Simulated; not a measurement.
# GePHCl (quartet): PBE, revPBE, r2SCAN, PBE0, B3LYP, CAM-B3LYP over vertical spin and charge gaps and displaced geometries, cc-pVDZ, part 2 of 4

Gaussian basis; cc-pVDZ, all electrons in the functionals. The steps go on from the part before.

## 14. r2SCAN, charge 0, sextet

Input file in.yaml:

```yaml
crystal:
  periodic: [false, false, false]
  atoms:
    - {symbol: Cl, position_ang: [0.015099, -0.724902, 1.732758]}
    - {symbol: Ge, position_ang: [0.010213, 0.638031, 0.033528]}
    - {symbol: P, position_ang: [-0.084120, -0.645378, -1.988387]}
    - {symbol: H, position_ang: [1.317890, -0.651656, -2.261202]}
basis:
  gaussian: {orbitals: cc-pVDZ}
magnetization: {spin_polarized: true, initial_magnetization: 5}
hamiltonian: {xc: {name: r2SCAN}}
```

On the command line:

```
> dft run in.yaml --threads 1 --pin off --events-out ev --progress --plain --max-ram 2393MiB
```

Standard output (excerpt; [...] marks lines left out):

```text
Functional definition: r2SCAN
  name "r2SCAN"
  cite "Furness, Kaplan, Ning, Perdew & Sun, J. Phys. Chem. Lett. 11, 8208 (2020) doi:10.1021/acs.jpclett.0c02405"
  cite "Furness, Kaplan, Ning, Perdew & Sun, J. Phys. Chem. Lett. 11, 9248 (2020) doi:10.1021/acs.jpclett.0c03077"
  parent r2scan
[...]
761 factors; integrals over basis functions are off by at most 8.9e-4 eV
[...]
mean field -78335.74108464 eV, -2878.7853869881 hartree, gradient 1.7e-5 eV, S^2 8.759580; 10 other end points of the search recorded, 0 dependent functions left out
reference -78335.74109436 eV, -2878.7853873454 hartree; 35, 30 occupied and 33, 38 virtual orbitals, 761 factors
Total energy: -78335.74109436 eV, -2878.7853873454 hartree
```

Run time: 19 s. Hardware: 1 thread of Arm Neoverse V2, shared host.

From the report: ⟨S²⟩ of the determinant 8.760 (pure sextet: 8.75).

From charge 0, quartet: +595.5 kJ/mol.

## 15. r2SCAN, charge 1, triplet

in.yaml: that of step 14 with these lines changed.

```diff
@@ -9,3 +9,5 @@
   gaussian: {orbitals: cc-pVDZ}
-magnetization: {spin_polarized: true, initial_magnetization: 5}
+total_charge: 1
+magnetization: {spin_polarized: true, initial_magnetization: 2}
 hamiltonian: {xc: {name: r2SCAN}}
+output: {forces: true}
```

Same command.

Standard output:

```text
Functional definition: r2SCAN
  name "r2SCAN"
  cite "Furness, Kaplan, Ning, Perdew & Sun, J. Phys. Chem. Lett. 11, 8208 (2020) doi:10.1021/acs.jpclett.0c02405"
  cite "Furness, Kaplan, Ning, Perdew & Sun, J. Phys. Chem. Lett. 11, 9248 (2020) doi:10.1021/acs.jpclett.0c03077"
  parent r2scan
  parameter k0 = 0.174
  parameter k1 = 0.065
  parameter a1 = 4.9479
  exchange = r2scan_x(k0 = k0, k1 = k1, a1 = a1)
  correlation = r2scan_c
761 factors; integrals over basis functions are off by at most 8.9e-4 eV
mean field evaluation 1: about -78331.2773 eV, gradient 2.2e1 eV
mean field evaluation 2: about -78280.0920 eV, gradient 8.2e1 eV
mean field evaluation 4: about -78334.3261 eV, gradient 6.3e0 eV
mean field evaluation 8: about -78334.6886 eV, gradient 1.2e-1 eV
mean field evaluation 16: about -78334.6887 eV, gradient 3.3e-4 eV
mean field -78334.68874567 eV, -2878.7467142442 hartree, gradient 3.3e-5 eV, S^2 2.017970; 0 other end points of the search recorded, 0 dependent functions left out
the calculation of the forces begins
reference -78334.68875504 eV, -2878.7467145885 hartree; 33, 31 occupied and 35, 37 virtual orbitals, 761 factors
Total energy: -78334.68875504 eV, -2878.7467145885 hartree
Atom 0 at     0.015099    -0.724902     1.732758 Å, force    -0.046109     0.592335    -0.877000 eV/Å
Atom 1 at     0.010213     0.638031     0.033528 Å, force     0.151161    -0.355002     1.078087 eV/Å
Atom 2 at    -0.084120    -0.645378    -1.988387 Å, force    -0.365085    -0.359124    -0.235630 eV/Å
Atom 3 at     1.317890    -0.651656    -2.261202 Å, force     0.260034     0.121791     0.034542 eV/Å
Dipole moment:     0.134270     0.186906    -0.653962 e Å
```

Wall time 7.5 s (1 thread of Arm Neoverse V2, shared host).

From the report: ⟨S²⟩ of the determinant 2.018 (pure triplet: 2.00).

From charge 0, quartet: +697.1 kJ/mol.

## 16. r2SCAN, charge 1, quintet

in.yaml: that of step 15 with these lines changed.

```diff
@@ -10,3 +10,3 @@
 total_charge: 1
-magnetization: {spin_polarized: true, initial_magnetization: 2}
+magnetization: {spin_polarized: true, initial_magnetization: 4}
 hamiltonian: {xc: {name: r2SCAN}}
```

Same command.

Standard output:

```text
Functional definition: r2SCAN
  name "r2SCAN"
  cite "Furness, Kaplan, Ning, Perdew & Sun, J. Phys. Chem. Lett. 11, 8208 (2020) doi:10.1021/acs.jpclett.0c02405"
  cite "Furness, Kaplan, Ning, Perdew & Sun, J. Phys. Chem. Lett. 11, 9248 (2020) doi:10.1021/acs.jpclett.0c03077"
  parent r2scan
  parameter k0 = 0.174
  parameter k1 = 0.065
  parameter a1 = 4.9479
  exchange = r2scan_x(k0 = k0, k1 = k1, a1 = a1)
  correlation = r2scan_c
761 factors; integrals over basis functions are off by at most 8.9e-4 eV
mean field evaluation 1: about -78327.9608 eV, gradient 2.1e1 eV
mean field evaluation 2: about -78270.2343 eV, gradient 8.3e1 eV
mean field evaluation 4: about -78328.7459 eV, gradient 1.5e1 eV
mean field evaluation 8: about -78331.2598 eV, gradient 4.3e-1 eV
mean field evaluation 16: about -78331.2617 eV, gradient 1.2e-3 eV
mean field evaluation 32: about -78331.1252 eV, gradient 1.3e0 eV
mean field -78331.26166180 eV, -2878.6207712351 hartree, gradient 1.4e-5 eV, S^2 6.009424; 6 other end points of the search recorded, 0 dependent functions left out
the calculation of the forces begins
reference -78331.26167171 eV, -2878.6207715992 hartree; 34, 30 occupied and 34, 38 virtual orbitals, 761 factors
Total energy: -78331.26167171 eV, -2878.6207715992 hartree
Atom 0 at     0.015099    -0.724902     1.732758 Å, force     0.114673    -0.048784    -0.036651 eV/Å
Atom 1 at     0.010213     0.638031     0.033528 Å, force    -0.711913     0.248309     0.386559 eV/Å
Atom 2 at    -0.084120    -0.645378    -1.988387 Å, force     0.548087     0.472143     0.405401 eV/Å
Atom 3 at     1.317890    -0.651656    -2.261202 Å, force     0.049153    -0.671668    -0.755308 eV/Å
Dipole moment:     0.089726    -0.132963    -0.971952 e Å
```

It took 12 s on 1 thread of Arm Neoverse V2, shared host.

From the report: ⟨S²⟩ of the determinant 6.009 (pure quintet: 6.00).

From charge 0, quartet: +1027.7 kJ/mol.

## 17. r2SCAN, displaced geometry v1

Input file in.yaml:

```yaml
crystal:
  periodic: [false, false, false]
  atoms:
    - {symbol: Cl, position_ang: [0.005510, -0.725935, 1.750603]}
    - {symbol: Ge, position_ang: [-0.000210, 0.620856, 0.040220]}
    - {symbol: P, position_ang: [-0.046579, -0.603243, -2.024308]}
    - {symbol: H, position_ang: [1.252655, -0.672336, -2.267320]}
basis:
  gaussian: {orbitals: cc-pVDZ}
magnetization: {spin_polarized: true, initial_magnetization: 3}
hamiltonian: {xc: {name: r2SCAN}}
output: {forces: true}
```

Same command.

Standard output:

```text
Functional definition: r2SCAN
  name "r2SCAN"
  cite "Furness, Kaplan, Ning, Perdew & Sun, J. Phys. Chem. Lett. 11, 8208 (2020) doi:10.1021/acs.jpclett.0c02405"
  cite "Furness, Kaplan, Ning, Perdew & Sun, J. Phys. Chem. Lett. 11, 9248 (2020) doi:10.1021/acs.jpclett.0c03077"
  parent r2scan
  parameter k0 = 0.174
  parameter k1 = 0.065
  parameter a1 = 4.9479
  exchange = r2scan_x(k0 = k0, k1 = k1, a1 = a1)
  correlation = r2scan_c
759 factors; integrals over basis functions are off by at most 1.0e-3 eV
mean field evaluation 1: about -78341.2613 eV, gradient 8.1e0 eV
mean field evaluation 2: about -78341.1853 eV, gradient 9.2e0 eV
mean field evaluation 4: about -78341.7350 eV, gradient 6.9e-1 eV
mean field evaluation 8: about -78341.7381 eV, gradient 3.7e-2 eV
mean field evaluation 16: about -78341.7382 eV, gradient 4.4e-5 eV
mean field -78341.73815479 eV, -2879.0057752511 hartree, gradient 4.4e-5 eV, S^2 3.762584; 0 other end points of the search recorded, 0 dependent functions left out
the calculation of the forces begins
reference -78341.73816410 eV, -2879.0057755934 hartree; 34, 31 occupied and 34, 37 virtual orbitals, 759 factors
Total energy: -78341.73816410 eV, -2879.0057755934 hartree
Atom 0 at     0.005510    -0.725935     1.750603 Å, force    -0.018186    -0.265136     0.245832 eV/Å
Atom 1 at    -0.000210     0.620856     0.040220 Å, force     0.081346     0.333211    -0.242071 eV/Å
Atom 2 at    -0.046579    -0.603243    -2.024308 Å, force    -3.164462     0.019755     0.501111 eV/Å
Atom 3 at     1.252655    -0.672336    -2.267320 Å, force     3.101303    -0.087829    -0.504871 eV/Å
Dipole moment:     0.138325     0.124872    -0.454830 e Å
```

Run time: 8 s. Hardware: 1 thread of Arm Neoverse V2, shared host.

From the report: ⟨S²⟩ of the determinant 3.763 (pure quartet: 3.75).

From charge 0, quartet: +16.9 kJ/mol.

## 18. r2SCAN, displaced geometry v2

Input file in.yaml:

```yaml
crystal:
  periodic: [false, false, false]
  atoms:
    - {symbol: Cl, position_ang: [0.120151, -0.723356, 1.725836]}
    - {symbol: Ge, position_ang: [-0.049609, 0.647951, 0.038199]}
    - {symbol: P, position_ang: [-0.067321, -0.667882, -1.991896]}
    - {symbol: H, position_ang: [1.417797, -0.729429, -2.246497]}
basis:
  gaussian: {orbitals: cc-pVDZ}
magnetization: {spin_polarized: true, initial_magnetization: 3}
hamiltonian: {xc: {name: r2SCAN}}
output: {forces: true}
```

Launched as before.

Standard output:

```text
Functional definition: r2SCAN
  name "r2SCAN"
  cite "Furness, Kaplan, Ning, Perdew & Sun, J. Phys. Chem. Lett. 11, 8208 (2020) doi:10.1021/acs.jpclett.0c02405"
  cite "Furness, Kaplan, Ning, Perdew & Sun, J. Phys. Chem. Lett. 11, 9248 (2020) doi:10.1021/acs.jpclett.0c03077"
  parent r2scan
  parameter k0 = 0.174
  parameter k1 = 0.065
  parameter a1 = 4.9479
  exchange = r2scan_x(k0 = k0, k1 = k1, a1 = a1)
  correlation = r2scan_c
759 factors; integrals over basis functions are off by at most 1.3e-3 eV
mean field evaluation 1: about -78341.4312 eV, gradient 7.8e0 eV
mean field evaluation 2: about -78341.1046 eV, gradient 1.1e1 eV
mean field evaluation 4: about -78341.8715 eV, gradient 7.3e-1 eV
mean field evaluation 8: about -78341.8761 eV, gradient 3.8e-2 eV
mean field evaluation 16: about -78341.8761 eV, gradient 5.1e-5 eV
mean field -78341.87606868 eV, -2879.0108434933 hartree, gradient 5.1e-5 eV, S^2 3.762512; 0 other end points of the search recorded, 0 dependent functions left out
the calculation of the forces begins
reference -78341.87607802 eV, -2879.0108438365 hartree; 34, 31 occupied and 34, 37 virtual orbitals, 759 factors
Total energy: -78341.87607802 eV, -2879.0108438365 hartree
Atom 0 at     0.120151    -0.723356     1.725836 Å, force    -0.003005    -0.210255     0.240646 eV/Å
Atom 1 at    -0.049609     0.647951     0.038199 Å, force     0.034223     0.173041    -0.326959 eV/Å
Atom 2 at    -0.067321    -0.667882    -1.991896 Å, force     1.004783    -0.060634    -0.104074 eV/Å
Atom 3 at     1.417797    -0.729429    -2.246497 Å, force    -1.036001     0.097847     0.190387 eV/Å
Dipole moment:     0.078383     0.133494    -0.433527 e Å
```

Run time: 7.5 s. Hardware: 1 thread of Arm Neoverse V2, shared host.

From the report: ⟨S²⟩ of the determinant 3.763 (pure quartet: 3.75).

From charge 0, quartet: +3.6 kJ/mol.

## 19. PBE0, charge 0, quartet

Input file in.yaml:

```yaml
crystal:
  periodic: [false, false, false]
  atoms:
    - {symbol: Cl, position_ang: [0.015099, -0.724902, 1.732758]}
    - {symbol: Ge, position_ang: [0.010213, 0.638031, 0.033528]}
    - {symbol: P, position_ang: [-0.084120, -0.645378, -1.988387]}
    - {symbol: H, position_ang: [1.317890, -0.651656, -2.261202]}
basis:
  gaussian: {orbitals: cc-pVDZ}
magnetization: {spin_polarized: true, initial_magnetization: 3}
hamiltonian: {xc: {name: PBE0}}
output: {forces: true, orbitals: {seedname: orbitals}}
```

The command is unchanged.

Standard output:

```text
Functional definition: PBE0
  name "PBE0"
  cite "Adamo & Barone, J. Chem. Phys. 110, 6158 (1999) doi:10.1063/1.478522"
  cite "Perdew, Burke & Ernzerhof, Phys. Rev. Lett. 77, 3865 (1996) doi:10.1103/PhysRevLett.77.3865"
  parent pbe
  parameter a = 0.25
  parameter kappa = 0.804
  parameter beta = 0.06672455060314922
  exchange = (1 - a)*pbe_x(kappa = kappa, mu = beta*pi^2/3) + a*exact_x
  correlation = pbe_c(beta = beta)
761 factors; integrals over basis functions are off by at most 8.9e-4 eV
mean field evaluation 1: about -78328.4436 eV, gradient 7.7e0 eV
mean field evaluation 2: about -78328.3739 eV, gradient 9.0e0 eV
mean field evaluation 4: about -78328.9051 eV, gradient 4.9e-1 eV
mean field evaluation 8: about -78328.9630 eV, gradient 6.0e-2 eV
mean field evaluation 16: about -78328.9631 eV, gradient 5.3e-4 eV
mean field -78328.96305859 eV, -2878.5362991252 hartree, gradient 6.5e-5 eV, S^2 3.760696; 0 other end points of the search recorded, 0 dependent functions left out
the calculation of the forces begins
reference -78328.96308189 eV, -2878.5362999813 hartree; 34, 31 occupied and 34, 37 virtual orbitals, 761 factors
Total energy: -78328.96308189 eV, -2878.5362999813 hartree
Atom 0 at     0.015099    -0.724902     1.732758 Å, force     0.000868    -0.194925     0.230191 eV/Å
Atom 1 at     0.010213     0.638031     0.033528 Å, force     0.002213     0.277063    -0.113822 eV/Å
Atom 2 at    -0.084120    -0.645378    -1.988387 Å, force    -0.283029    -0.078018    -0.058752 eV/Å
Atom 3 at     1.317890    -0.651656    -2.261202 Å, force     0.279948    -0.004119    -0.057617 eV/Å
Dipole moment:     0.115001     0.138809    -0.480892 e Å
```

Run time: 4.7 s. Hardware: 1 thread of Arm Neoverse V2, shared host.

From the report: ⟨S²⟩ of the determinant 3.761 (pure quartet: 3.75).

The fields below are evaluated on a grid from the run's orbitals.

Frontier orbitals at PBE0/cc-pVDZ (alpha spin), with the share of their density that lies nearest to each atom:

| orbital | energy (eV) | lies on |
| --- | --- | --- |
| HOMO-1 | -7.44 | P3 43 %; Ge2 35 %; Cl1 16 % |
| HOMO | -5.12 | Ge2 78 %; Cl1 12 % |
| LUMO | -0.51 | Ge2 55 %; P3 23 %; Cl1 15 % |

ELF in a plane through or near 2 of the atoms.

Ten even steps from '0' (0.00) to '9' (1.00):
```
0000000000000000000000000000
0000000000000012221000000000
0000000000000135665310000000
0000000000000247777420000000
0000000010001455567520000000
0000000122112432234420000000
0000001234334316622310000000
0000001234455324442222210000
0000001466556425522566653000
0000013788655522224778864100
0000037999954432257537875200
0000048999953222267325875200
0000037999841000278657874100
0000025898621000278888853100
0000001342100000157887531000
0000000010000000035665310000
0000000000000000001221100000
0000000000000000000000000000
0000000000000000000000000000
0000000000000000000000000000
```
The map spans 9.9 Å across and 7.0 Å up, centred on the molecule. Atoms in the plane (x, y in Å): Ge2 (0.8, 0.9), H4 (-1.8, -0.5).

log10 of the density (e/Å³) in the same plane.

Ten even steps from ' ' (-4.0) to '@' (2.2):
```
                      ......::::::::::....              
                    ......::::::::::::::::..            
              ......::::::--------------::::..          
            ....::::::::----==========----::....        
          ..::::::------====++++++++====--::::..        
        ..::::--------====++++****++++====--::::..      
      ....::----========++++**%%%%##**++==----::::..    
      ..::----====++++++++**##@@@@##**++======--::....  
      ..::--====++++++++++****%%%%##**++++++++==--::..  
      ..::--==++++****++++++****##**********++====--::  
      ..::--==++******++++++++++++******##****++==--::..
      ..::--==++******++++======++++**####****++==--::..
      ..::--==++++++++============++****##****++==--::  
      ..::----==========--------==++++******++====--::  
        ..::::------------::::----====++++++====--::..  
          ..::::::::::::::::::::----==========--::....  
            ....................::::----------::..      
                                ....::::::::::....      
                                      ....              
                                                        
```
The map spans 9.9 Å across and 7.0 Å up, centred on the molecule. Atoms in the plane (x, y in Å): Ge2 (0.8, 0.9), H4 (-1.8, -0.5).

On the surface of density 0.002 e/bohr³ the electrostatic potential runs from -0.69 V near Cl1 to 1.18 V near H4.

The spin density lies nearest to Ge2 44 %; P3 42 %; Cl1 7 %; H4 6 %.

(Continued in part 3 of 4.)
